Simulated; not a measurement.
# BeCo: how the settings move a single-point run

How sensitive is a single-point run of BeCo to its settings? A reference run comes first, then one run with altered input.

Computed with an electronic-structure code (reference: DFT, PBE, PAW with the program's default frozen-core files, scalar-relativistic, unless a step's input says otherwise).

### 1 The starting structure

Symmetry: Pm-3m, No. 221, cubic system. The conventional cell has a = 2.606 Å, b = 2.606 Å, c = 2.606 Å, α = 90.00°, β = 90.00°, γ = 90.00°. Be (site symmetry m-3m) has 8 Co at 2.26 Å as nearest neighbours. Co (site symmetry m-3m) is surrounded by 8 Be at 2.26 Å.

Coordinates:

```cif
data_structure
_symmetry_space_group_name_H-M 'P 1'
_symmetry_Int_Tables_number 1
_cell_length_a 3.6854
_cell_length_b 3.6854
_cell_length_c 3.6854
_cell_angle_alpha 90.000
_cell_angle_beta 60.000
_cell_angle_gamma 60.000
_cell_volume 35.40
loop_
_atom_site_label
_atom_site_type_symbol
_atom_site_fract_x
_atom_site_fract_y
_atom_site_fract_z
_atom_site_occupancy
Be1 Be 0.00000 0.00000 0.00000 1
Be2 Be 0.00000 0.50000 0.50000 1
Co1 Co 0.50000 0.25000 0.75000 1
Co2 Co 0.50000 0.75000 0.25000 1
```

### 2 The reference run

Contents of input.yaml:

```yaml
crystal:
  lattice:
    - [2.606, 2.606, 0.0]
    - [2.606, 0.0, 2.606]
    - [2.606, 0.0, -2.606]
  atoms:
    - { symbol: Be, position: [0.0, 0.0, 0.0] }
    - { symbol: Be, position: [0.0, 0.5, 0.5] }
    - { symbol: Co, position: [0.5, 0.25, 0.75] }
    - { symbol: Co, position: [0.5, 0.75, 0.25] }
kpoints:
  mp_grid: { grid: [11, 11, 11] }
scf:
  occupations: { method: fermi_dirac, width: 0.05 }
  lower_state_search: "off"
hamiltonian:
  xc: pbe
  pseudopotentials: { kind: paw }
output:
  forces: true
  stress: true
  eigenvalues: true
```

Run with:

```bash
$ dft run input.yaml --threads 2 --pin off --max-ram 6144MiB --backend cpu --events-out ev --progress --plain --runs-dir out
```

From the output:

```text
[...]
Basis set: ecut = 420 eV, 701 PW (Γ), exchange–correlation on 50×50×50 points (8 copies of the dense FFT grid, shifted against one another)
[...]
k-points: 56 of 1331
[...]
SCF iter   1: F=—  HF=-10439.018652 eV  |F-HF|=—  |Δ(HF+E_count)|=         —  Δρ=3.35e-3  dr2=1.99e-3  ethr=1.77e-3  ⟨swp⟩=5.4  Hψ=4971  notcnv=0
preconditioner: auto → Kerker (q_TF=auto, 2.761 Å⁻¹)  [metal: Δε(μ)=0.011 eV  Ē_g=5.667 eV  σ=0.050 eV  W_gap=0.05  n_scr=14 (ndim 8)  ℏωp=29.3 eV  f_vac=0.000  D(μ)=5.44/eV (n_scr^D=88)]
SCF iter   2: F=—  HF=-10439.018788 eV  |F-HF|=—  |Δ(HF+E_count)|=   1.36e-4  Δρ=1.37e-3  dr2=2.86e-4  ethr=5.25e-6  ⟨swp⟩=2.0  Hψ=2264  notcnv=0
[...]
SCF iter   5: F=-10439.018648 eV  HF=-10439.018648 eV  |F-HF|=5.15e-8  |Δ(HF+E_count)|=   1.28e-7  Δρ=1.19e-5  dr2=5.40e-8  ethr=3.68e-9  ⟨swp⟩=2.5  Hψ=1924  notcnv=0
SCF iter   6: F=-10439.018648 eV  HF=-10439.018648 eV  |F-HF|=4.57e-9  |Δ(HF+E_count)|=   3.09e-9  Δρ=7.99e-6  dr2=1.17e-8  ethr=1.42e-10  ⟨swp⟩=2.1  Hψ=4351  notcnv=0
[...]
SCF converged after 6 iterations
Free energy (F): -10439.018648 eV
[...]
E sigma→0 (E₀):  -10438.996764 eV
[...]
Fermi energy:    14.349330 eV
[...]
  P = ⅓ Tr σ = -3.3036 GPa (-33.036 kbar)
[...]
```

Wall time 0.72 s (2 threads of Intel Xeon 6975P-C (Granite Rapids), shared host); peak memory 0.4 GiB.

### 3 Variant: dr2_threshold 1.0e-05, n_extra_bands 2

input.yaml: that of step 2 with these lines changed.

```diff
@@ -15,2 +15,4 @@
   lower_state_search: "off"
+  convergence: { dr2_threshold: 1.0e-05 }
+  n_extra_bands: 2
 hamiltonian:
```

Run with:

```bash
$ dft run input.yaml --threads 2 --pin off --max-ram 6144MiB --backend cpu --events-out ev --progress --plain --runs-dir out
```

Standard output:

```text
Warning: scf.convergence.dr2_threshold = 1e-5 eV is looser than this run's default, which is 1e-7 eV or tighter. The error in the forces grows as the threshold's square root, so leave the key out unless less accurate forces are enough
Warning: output.stress: scf.convergence.dr2_threshold = 1e-5 eV is looser than the 4e-10 eV advised for a printed stress (1e-10 eV for each atom of the cell: 4). What an SCF threshold leaves in a stress goes as its square root, and in the free energy as the threshold itself, and one threshold admits the most on a small cell: of the crystals measured, under no hybrid functional and no lock of the moments, on runs that ended without the residual-converged pass, on stresses that held no estimate of that error, the worst erred by over 100 MPa in a component at 1e-7 eV an atom and by under 5 at 1e-10. Set scf.convergence.dr2_threshold to 4e-10 eV or tighter. The threshold is an SCF's pass mark: one that does not reach it within its budget of iterations ends unconverged, or closes short of it on a stop that the run arms, and scf.convergence.dr2_threshold's page says what that costs each kind of run
scf.n_extra_bands = 2 over 19 filled bands (N_el = 38.0): the run solves 21 bands
Engine: dft
Pseudopotentials: kind: paw
Pseudopotential: Be, paw, valence charge 2, recommended cutoff 420 eV (normal)
Pseudopotential: Co, paw, valence charge 17, recommended cutoff 420 eV (normal)
Functional definition: PBE
  parameter kappa = 0.804
  parameter beta = 0.06672455060314922
  exchange = pbe_x(kappa = kappa, mu = beta*pi^2/3)
  correlation = pbe_c(beta = beta)
Crystal: 4 atoms, lattice volume = 35.396 Å³
Basis set: ecut = 420 eV, 701 PW (Γ), exchange–correlation on 50×50×50 points (8 copies of the dense FFT grid, shifted against one another)
Bands: 21, of which v1, the nominal top of the filled ones, is band 19 counted from 1 (18 counted from 0)
Symmetry: 96 space group operations
Space group: Pm-3m (ITA 221), of the structure as read, at distance tolerance 3.3e-5 Å
k-points: 56 of 1331
Non-local potential: Be, projectors of the file, l = 0: 2, l = 1: 2, l = 2: 1
Non-local potential: Co, projectors of the file, l = 0: 3, l = 1: 2, l = 2: 3, l = 3: 1
PAW form: soft (Blöchl's): semilocal exchange-correlation on the pseudo side does not see the compensation charge
PAW one-centre angular grid: Be, 110 points (default); XC on 64 Gauss nodes
PAW one-centre angular grid: Co, 590 points (default); XC on 64 Gauss nodes
Initial density: superposition of atomic densities (neutral atoms: chi_scale 0, normalization atom), corrected by the library's trained network
Initial wavefunctions: pseudopotential atomic-orbital guess
Functional: x = pbe(κ = 0.804, μ = 0.2195149727645171), c = pbe(β = 0.06672455060314922)
SCF iter   1: F=—  HF=-10439.018701 eV  |F-HF|=—  |Δ(HF+E_count)|=         —  Δρ=3.45e-3  dr2=2.15e-3  ethr=1.77e-3  ⟨swp⟩=5.0  Hψ=4482  notcnv=0
preconditioner: auto → Kerker (q_TF=auto, 2.761 Å⁻¹)  [metal: Δε(μ)=0.011 eV  Ē_g=3.902 eV  σ=0.050 eV  W_gap=0.05  n_scr=14 (ndim 8)  ℏωp=29.3 eV  f_vac=0.000  D(μ)=5.44/eV (n_scr^D=88)]
SCF iter   2: F=—  HF=-10439.018766 eV  |F-HF|=—  |Δ(HF+E_count)|=   6.49e-5  Δρ=1.03e-3  dr2=9.43e-5  ethr=5.66e-6  ⟨swp⟩=2.1  Hψ=2329  notcnv=0
SCF iter   3: F=—  HF=-10439.018660 eV  |F-HF|=—  |Δ(HF+E_count)|=   1.05e-4  Δρ=4.70e-4  dr2=3.11e-5  ethr=2.48e-7  ⟨swp⟩=2.2  Hψ=1998  notcnv=0
iter 4 did not close the SCF: its close was put off for the readings that it lacked (scf_convergence_deferred on its scf_iter line)
SCF iter   4: F=-10439.018646 eV  HF=-10439.018648 eV  |F-HF|=2.00e-6  |Δ(HF+E_count)|=   1.20e-5  Δρ=1.30e-4  dr2=4.34e-6  ethr=8.17e-8  ⟨swp⟩=2.0  Hψ=1613  notcnv=0
iter 5 did not close the SCF: its close was put off for the readings that it lacked (scf_convergence_deferred on its scf_iter line)
SCF iter   5: F=-10439.018648 eV  HF=-10439.018648 eV  |F-HF|=3.48e-8  |Δ(HF+E_count)|=   3.38e-7  Δρ=2.98e-5  dr2=1.13e-7  ethr=1.14e-8  ⟨swp⟩=2.1  Hψ=1482  notcnv=0
SCF iter   6: F=-10439.018648 eV  HF=-10439.018648 eV  |F-HF|=1.24e-8  |Δ(HF+E_count)|=   4.48e-8  Δρ=1.82e-5  dr2=5.18e-8  ethr=2.96e-10  ⟨swp⟩=1.1  Hψ=3637  notcnv=0
SCF 1 converged in 6 iterations: F = -10439.018648 eV  dr2 = 5.18e-8
SCF converged after 6 iterations
Free energy (F): -10439.018648 eV
Harris-Foulkes:  -10439.018648 eV  (|F-HF|=1.24e-8)
Internal energy: -10438.974880 eV  (E = F + TS)
E sigma→0 (E₀):  -10438.996764 eV
Entropy (-TS):   -0.043768 eV (-10.942 meV/atom)
Fermi energy:    14.349347 eV
--- Per-component energies (eV) ---
  E_band       = -574.587604
  E_kinetic    = 955.138012
  E_local      = -6803.185384  (includes V_loc(G=0)·N_el)
  E_nonlocal   = 917.049575
  E_hartree    = 2896.771277
  E_xc         = -359.414685
  E_vxc        = -454.500743  (∫ρ·V_xc dr)
  E_paw        = -3150.450115  (= ΣΔE_a)
  E_vpaw       = -982.653542  (= ΣTr[D̂ρ^β])
  E_aug_tail   = 0.000237  (compensation charges beyond the density's cutoff)
  E_ewald      = -4894.883795
  E_smearing   = -0.043768  (= −TS)
  E_closure    = -0.000000  (closes the sum)
  Σ components = -10439.018648   (vs F -10439.018648, Δ=0.00e0)
--- Forces (eV/Å), atoms counted from 1 ---
  atom   1  Be    -0.00000000     0.00000000     0.00000000
  atom   2  Be    -0.00000000    -0.00000000     0.00000000
  atom   3  Co     0.00000000    -0.00000000     0.00000000
  atom   4  Co     0.00000000    -0.00000000     0.00000000
  max |Σ_I F_I| component: 3.02e-26 eV/Å
--- Stress (GPa, compression-positive) ---
       -3.304304      -0.000000      -0.000000
       -0.000000      -3.304304      -0.000000
        0.000000       0.000000      -3.304304
  P = ⅓ Tr σ = -3.3043 GPa (-33.043 kbar)
--- Band table (eV; the first three rows and the last of 56) ---
  k-point 0: bands = ["-80.0304", "-79.9998", "-43.3541", "-43.3541", "-43.3541", "-43.2660", "-43.2660", "-43.2660", "4.8693", "10.5916", "10.5916", "10.5916", "11.7915", "11.7915", "14.4002", "14.4002", "14.4002", "15.1167", "15.1167", "21.0455", "21.0455"]
  k-point 1: bands = ["-80.0298", "-80.0003", "-43.3526", "-43.3524", "-43.3524", "-43.2681", "-43.2679", "-43.2679", "4.9955", "10.5681", "10.6640", "10.6640", "11.8127", "11.8127", "14.3162", "14.3538", "14.3538", "14.9991", "14.9991", "19.2293", "20.4813"]
  k-point 2: bands = ["-80.0280", "-80.0020", "-43.3481", "-43.3473", "-43.3473", "-43.2739", "-43.2733", "-43.2733", "5.3709", "10.4730", "10.8743", "10.8743", "11.8770", "11.8770", "14.0998", "14.2132", "14.2132", "14.6829", "14.6829", "17.2108", "19.9625"]
  k-point 55: bands = ["-80.0173", "-80.0126", "-43.3727", "-43.3698", "-43.3342", "-43.2889", "-43.2539", "-43.2521", "8.9586", "10.2461", "10.4745", "10.6270", "12.5043", "12.8884", "12.9187", "13.2056", "13.3438", "13.7952", "13.8923", "14.2337", "15.5944"]
```

It took 0.7 s on 2 threads of Intel Xeon 6975P-C (Granite Rapids), shared host; peak memory 0.39 GiB.

Energy and cycle count are those of the reference, so the change (convergence setting and band count) left the result and the number of cycles as they were.

### 4 All runs together

```tsv
run	ending	energy change	pressure (GPa)	gap (eV)	force (eV/Å)	cycles	time
reference	converged	0	-3.3	0.00	0.00	6	0.72 s
1: dr2_threshold 1.0e-05, n_extra_bands 2	converged	0.0 meV/atom	-3.3	0.00	0.00	6	0.7 s
```

Residual by cycle in the longest SCF loop of each run; runs are numbered as in the table. The quantity is the density residual dr2, in eV.

```tsv
cycle	reference	run 1
1	0.00199	0.00215
2	2.9e-4	9.4e-5
3	7.2e-6	3.1e-5
4	1.4e-6	4.3e-6
5	5.4e-8	1.1e-7
6	1.2e-8	5.2e-8
```

Energy and cycle count are those of the reference, so the change (convergence setting and band count) left the result and the number of cycles as they were. The reference leaves spin out although Co can carry a moment, so its state need not be the lowest.
